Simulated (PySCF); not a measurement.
# wB97X/def2-TZVP (core potential) run of SnS (SMILES [S][Sn])

What is the energy change on altering one bond length of SnS at wB97X/def2-TZVP (core potential)? Input form: a Python script.

The results are computed with PySCF 2.14.0.

8 further runs of the same task are left out: 5 that didn't finish, 3 set aside as unsound or not needed. Runs told in other sessions of the task aren't counted.

## (1) The structure to begin with

SnS: 2 atoms, total charge 0, spin state singlet. As SMILES, `[S][Sn]`. Geometry: the measured bond length.

Bond lengths: S1–Sn2 2.209 Å.

## (2) The energy at wB97X/def2-TZVP (core potential)

Input file input.py:

```python
# SnS
from pyscf import gto, dft

mol = gto.M(
    atom='''
S      0.000000     0.000000     0.000000
Sn     0.000000     0.000000     2.209026
''',
    verbose=4,
    spin=0,
    max_memory=1860,
    ecp={'Sn': 'def2-svp'},
    basis='def2-tzvp',
)

calc0 = dft.RKS(mol, xc='wb97x')
calc0.grids.level = 5
calc0.conv_tol = 1e-10
calc0.kernel()
if not calc0.converged:
    calc0 = calc0.newton().run(calc0.mo_coeff, calc0.mo_occ)

energy = calc0.e_tot
print(f'total energy: {energy:.8f} hartree')
```

Launch:

```sh
$ OMP_NUM_THREADS=1 python input.py
```

Log:

```text
PySCF version 2.14.0

[INPUT] num. atoms = 2
[INPUT] num. electrons = 38
[INPUT] charge = 0
[INPUT] spin (= nelec alpha-beta = 2S) = 0
[INPUT] symmetry False subgroup None
[INPUT] Mole.unit = angstrom
[INPUT] Symbol           X                Y                Z      unit          X                Y                Z       unit  Magmom
[INPUT]  1 S      0.000000000000   0.000000000000   0.000000000000 AA    0.000000000000   0.000000000000   0.000000000000 Bohr   0.0
[INPUT]  2 Sn     0.000000000000   0.000000000000   2.209026000000 AA    0.000000000000   0.000000000000   4.174454142043 Bohr   0.0

nuclear repulsion = 84.3224019291036
number of shells = 29
number of NR pGTOs = 154
number of NR cGTOs = 87
basis = def2-tzvp
ecp = {'Sn': 'def2-svp'}

******** <class 'pyscf.dft.rks.RKS'> ********
method = RKS
initial guess = minao
damping factor = 0
level_shift factor = 0
DIIS = <class 'pyscf.scf.diis.CDIIS'>
diis_start_cycle = 1
diis_space = 8
diis_damp = 0
SCF conv_tol = 1e-10
SCF conv_tol_grad = None
SCF max_cycles = 50
direct_scf = True
direct_scf_tol = 1e-13
XC library pyscf.dft.libxc version 7.0.0
    S. Lehtola, C. Steigemann, M. J.T. Oliveira, and M. A.L. Marques.,  SoftwareX 7, 1–5 (2018)
XC functionals = wb97x
radial grids:
    Treutler-Ahlrichs [JCP 102, 346 (1995); DOI:10.1063/1.469408] (M4) radial grids

becke partition: Becke, JCP 88, 2547 (1988); DOI:10.1063/1.454033
pruning grids: <function nwchem_prune>
grids dens level: 5
symmetrized grids: False
atomic radii adjust function: <function treutler_atomic_radii_adjust>
small_rho_cutoff = 0
Set gradient conv threshold to 1e-05
Initial guess from minao.
tot grids = 90056
init E= -575.603840889651
  HOMO = -0.686936382340189  LUMO = -0.516607798327275  gap/eV = 4.63488
cycle= 1 E= -611.500718186429  delta_E= -35.9  |g|= 2.38  |ddm|= 30.4
  HOMO = -0.143212418979104  LUMO = 0.0759997702633983  gap/eV = 5.96507
cycle= 2 E= -611.535738198992  delta_E= -0.035  |g|= 2.52  |ddm|= 6.39
  HOMO = -0.294467754262568  LUMO = -0.00344770586748591  gap/eV = 7.91906
cycle= 3 E= -612.575489840466  delta_E= -1.04  |g|= 0.15  |ddm|= 2.58
  HOMO = -0.35607124689428  LUMO = -0.0267562062561326  gap/eV = 8.96112
cycle= 4 E= -612.578108716485  delta_E= -0.00262  |g|= 0.0929  |ddm|= 0.265
  HOMO = -0.345732657673432  LUMO = -0.0266666679779533  gap/eV = 8.68223
cycle= 5 E= -612.579919390808  delta_E= -0.00181  |g|= 0.0173  |ddm|= 0.119
  HOMO = -0.349889874452036  LUMO = -0.0266683442738672  gap/eV = 8.79531
cycle= 6 E= -612.580093563888  delta_E= -0.000174  |g|= 0.00749  |ddm|= 0.0333
  HOMO = -0.348633930251365  LUMO = -0.0266772841259725  gap/eV = 8.76089
cycle= 7 E= -612.580128654231  delta_E= -3.51e-05  |g|= 0.00153  |ddm|= 0.0205
  HOMO = -0.348592185250205  LUMO = -0.0267657251046851  gap/eV = 8.75734
cycle= 8 E= -612.580132302247  delta_E= -3.65e-06  |g|= 0.000282  |ddm|= 0.00714
  HOMO = -0.348566899245936  LUMO = -0.0267311291914282  gap/eV = 8.75760
cycle= 9 E= -612.580132410705  delta_E= -1.08e-07  |g|= 8.94e-05  |ddm|= 0.00129
  HOMO = -0.348563462433123  LUMO = -0.0267355859331389  gap/eV = 8.75738
cycle= 10 E= -612.58013241394  delta_E= -3.23e-09  |g|= 2.23e-05  |ddm|= 0.000166
  HOMO = -0.348565725216916  LUMO = -0.0267362512249444  gap/eV = 8.75743
cycle= 11 E= -612.580132414148  delta_E= -2.09e-10  |g|= 2.41e-06  |ddm|= 6.44e-05
  HOMO = -0.348565409579348  LUMO = -0.026736181280035  gap/eV = 8.75742
cycle= 12 E= -612.58013241415  delta_E= -1.59e-12  |g|= 6.4e-07  |ddm|= 8.44e-06
  HOMO = -0.348565456515865  LUMO = -0.0267362680770669  gap/eV = 8.75742
Extra cycle  E= -612.580132414151  delta_E= -7.96e-13  |g|= 2.19e-07  |ddm|= 2.61e-06
converged SCF energy = -612.580132414151
total energy: -612.58013241 hartree
```

Run time: 15 s. Hardware: 1 thread of Arm Neoverse V1, shared host; peak memory 0.4 GiB.

## (3) The distorted shape

Input file start.xyz:

```xyz
2
SSn
S      0.000000     0.000000    -2.650874
Sn     0.000000     0.000000     2.209026
```

Input file job.py:

```python
from pyscf import gto, dft

system = gto.M(
    atom='start.xyz',
    ecp={'Sn': 'def2-svp'},
    max_memory=1860,
    basis='def2-tzvp',
    verbose=4,
    spin=0,
)

mf = dft.RKS(system, xc='wb97x')
mf.conv_tol = 1e-10
mf.grids.level = 5
mf.kernel()
if not mf.converged:
    mf = mf.newton().run(mf.mo_coeff, mf.mo_occ)

e_final = mf.e_tot
print('E(%s) = %.9f' % ('WB97X', e_final))
```

Launch:

```sh
$ OMP_NUM_THREADS=1 python job.py
```

Log:

```text
PySCF version 2.14.0

[INPUT] num. atoms = 2
[INPUT] num. electrons = 38
[INPUT] charge = 0
[INPUT] spin (= nelec alpha-beta = 2S) = 0
[INPUT] symmetry False subgroup None
[INPUT] Mole.unit = angstrom
[INPUT] Symbol           X                Y                Z      unit          X                Y                Z       unit  Magmom
[INPUT]  1 S      0.000000000000   0.000000000000  -2.650874000000 AA    0.000000000000   0.000000000000  -5.009425850730 Bohr   0.0
[INPUT]  2 Sn     0.000000000000   0.000000000000   2.209026000000 AA    0.000000000000   0.000000000000   4.174454142043 Bohr   0.0

nuclear repulsion = 38.3280269643079
number of shells = 29
number of NR pGTOs = 154
number of NR cGTOs = 87
basis = def2-tzvp
ecp = {'Sn': 'def2-svp'}

******** <class 'pyscf.dft.rks.RKS'> ********
method = RKS
initial guess = minao
damping factor = 0
level_shift factor = 0
DIIS = <class 'pyscf.scf.diis.CDIIS'>
diis_start_cycle = 1
diis_space = 8
diis_damp = 0
SCF conv_tol = 1e-10
SCF conv_tol_grad = None
SCF max_cycles = 50
direct_scf = True
direct_scf_tol = 1e-13
XC library pyscf.dft.libxc version 7.0.0
    S. Lehtola, C. Steigemann, M. J.T. Oliveira, and M. A.L. Marques.,  SoftwareX 7, 1–5 (2018)
XC functionals = wb97x
radial grids:
    Treutler-Ahlrichs [JCP 102, 346 (1995); DOI:10.1063/1.469408] (M4) radial grids

becke partition: Becke, JCP 88, 2547 (1988); DOI:10.1063/1.454033
pruning grids: <function nwchem_prune>
grids dens level: 5
symmetrized grids: False
atomic radii adjust function: <function treutler_atomic_radii_adjust>
small_rho_cutoff = 0
Set gradient conv threshold to 1e-05
[... 1 set-up line as earlier in the session ...]
tot grids = 90056
init E= -575.182440733893
  HOMO = -0.587973887113221  LUMO = -0.435583926881822  gap/eV = 4.14674
cycle= 1 E= -606.11402222072  delta_E= -30.9  |g|= 2.97  |ddm|=   30
  HOMO = -0.505959985728836  LUMO = -0.361013158003001  gap/eV = 3.94420
cycle= 2 E= -509.121446606893  delta_E=   97  |g|= 11.5  |ddm|=   17
  HOMO = -0.126189712710984  LUMO = -0.0985329251341423  gap/eV = 0.75258
cycle= 3 E= -516.44149056758  delta_E= -7.32  |g|= 9.43  |ddm|=  2.8
  HOMO = -0.407453231681321  LUMO = -0.145977937412988  gap/eV = 7.11511
cycle= 4 E= -611.079527509223  delta_E= -94.6  |g|= 1.87  |ddm|= 14.6
  HOMO = -0.193385413170623  LUMO = 0.035834923402818  gap/eV = 6.23740
cycle= 5 E= -607.709591867351  delta_E= 3.37  |g|= 1.55  |ddm|= 3.66
  HOMO = -0.274087355737279  LUMO = 0.0331441570206398  gap/eV = 8.36020
cycle= 6 E= -611.198031171963  delta_E= -3.49  |g|= 1.41  |ddm|= 3.72
  HOMO = -0.275251055542398  LUMO = 0.0437118265132584  gap/eV = 8.67942
cycle= 7 E= -611.287455802374  delta_E= -0.0894  |g|= 1.32  |ddm|= 0.393
  HOMO = -0.345153962474044  LUMO = 0.0154628828057216  gap/eV = 9.81288
cycle= 8 E= -611.432361277224  delta_E= -0.145  |g|= 1.19  |ddm|= 0.392
  HOMO = -0.25008828018582  LUMO = -0.124299930649161  gap/eV = 3.42288
cycle= 9 E= -611.816344388723  delta_E= -0.384  |g|= 0.645  |ddm|= 1.53
  HOMO = -0.185426644297959  LUMO = -0.162637878150004  gap/eV = 0.62011
cycle= 10 E= -609.601478262279  delta_E= 2.21  |g|= 2.03  |ddm|= 2.68
  HOMO = -0.231393918591872  LUMO = -0.116513842233539  gap/eV = 3.12605
[... cycles 11 to 37 left out ...]
cycle= 38 E= -612.240724538973  delta_E= -0.00603  |g|= 0.0891  |ddm|= 0.0567
  HOMO = -0.241167502413984  LUMO = -0.135379646792069  gap/eV = 2.87863
cycle= 39 E= -612.242883195186  delta_E= -0.00216  |g|= 0.0536  |ddm|= 0.0413
  HOMO = -0.243108807129704  LUMO = -0.134800502854223  gap/eV = 2.94722
cycle= 40 E= -612.244011668745  delta_E= -0.00113  |g|= 0.0146  |ddm|= 0.0438
  HOMO = -0.243678219632437  LUMO = -0.134831653956941  gap/eV = 2.96187
cycle= 41 E= -612.24409726613  delta_E= -8.56e-05  |g|= 0.00411  |ddm|= 0.0112
  HOMO = -0.24381549641263  LUMO = -0.134885897815313  gap/eV = 2.96413
cycle= 42 E= -612.244104622004  delta_E= -7.36e-06  |g|= 0.000716  |ddm|= 0.00479
  HOMO = -0.243800678492323  LUMO = -0.13488829908734  gap/eV = 2.96366
cycle= 43 E= -612.244104828486  delta_E= -2.06e-07  |g|= 0.000215  |ddm|= 0.000489
  HOMO = -0.243807600715542  LUMO = -0.13489955552607  gap/eV = 2.96354
cycle= 44 E= -612.244104918786  delta_E= -9.03e-08  |g|= 9.8e-05  |ddm|= 0.000967
  HOMO = -0.243805946708908  LUMO = -0.134903139708101  gap/eV = 2.96340
cycle= 45 E= -612.244104940691  delta_E= -2.19e-08  |g|= 3.97e-05  |ddm|= 0.000606
  HOMO = -0.243804092057994  LUMO = -0.13490377613066  gap/eV = 2.96333
cycle= 46 E= -612.244104942308  delta_E= -1.62e-09  |g|= 2.71e-06  |ddm|= 0.000181
  HOMO = -0.243804177207731  LUMO = -0.13490363802025  gap/eV = 2.96333
cycle= 47 E= -612.244104942314  delta_E= -5.68e-12  |g|= 1e-06  |ddm|= 9.72e-06
  HOMO = -0.243803949037395  LUMO = -0.134903552592947  gap/eV = 2.96333
Extra cycle  E= -612.244104942306  delta_E= 8.41e-12  |g|= 4.63e-06  |ddm|= 4.96e-06
converged SCF energy = -612.244104942306
E(WB97X) = -612.244104942
```

Run time: 40 s. Hardware: 1 thread of Arm Neoverse V1, shared host; peak memory 0.4 GiB.

## (4) Summary of results

Level: wB97X/def2-TZVP (core potential).

```
                                                          quantity          value
                                         first shape: total energy  -612.58013 Eh
                                        first shape: dipole moment         3.78 D
                                          first shape: HOMO energy       -9.48 eV
                                          first shape: LUMO energy       -0.73 eV
                                        first shape: HOMO–LUMO gap        8.76 eV
                                     distorted shape: total energy  -612.24410 Eh
                                    distorted shape: dipole moment        10.93 D
                                      distorted shape: HOMO energy       -6.63 eV
                                      distorted shape: LUMO energy       -3.67 eV
                                    distorted shape: HOMO–LUMO gap        2.96 eV
energy change with the S1–Sn2 bond stretched from 2.209 to 4.860 Å       9.144 eV
```

In words: One bond (distorted shape) is far stretched, which a spin-restricted single reference describes badly; a broken-symmetry solution may lie lower. With the S1–Sn2 bond stretched from 2.209 to 4.860 Å the energy rises by 9.14 eV (211 kcal/mol). The first shape isn't relaxed at this level, so the change isn't measured from a minimum. A restricted reference can't describe the breaking bond well at this length.
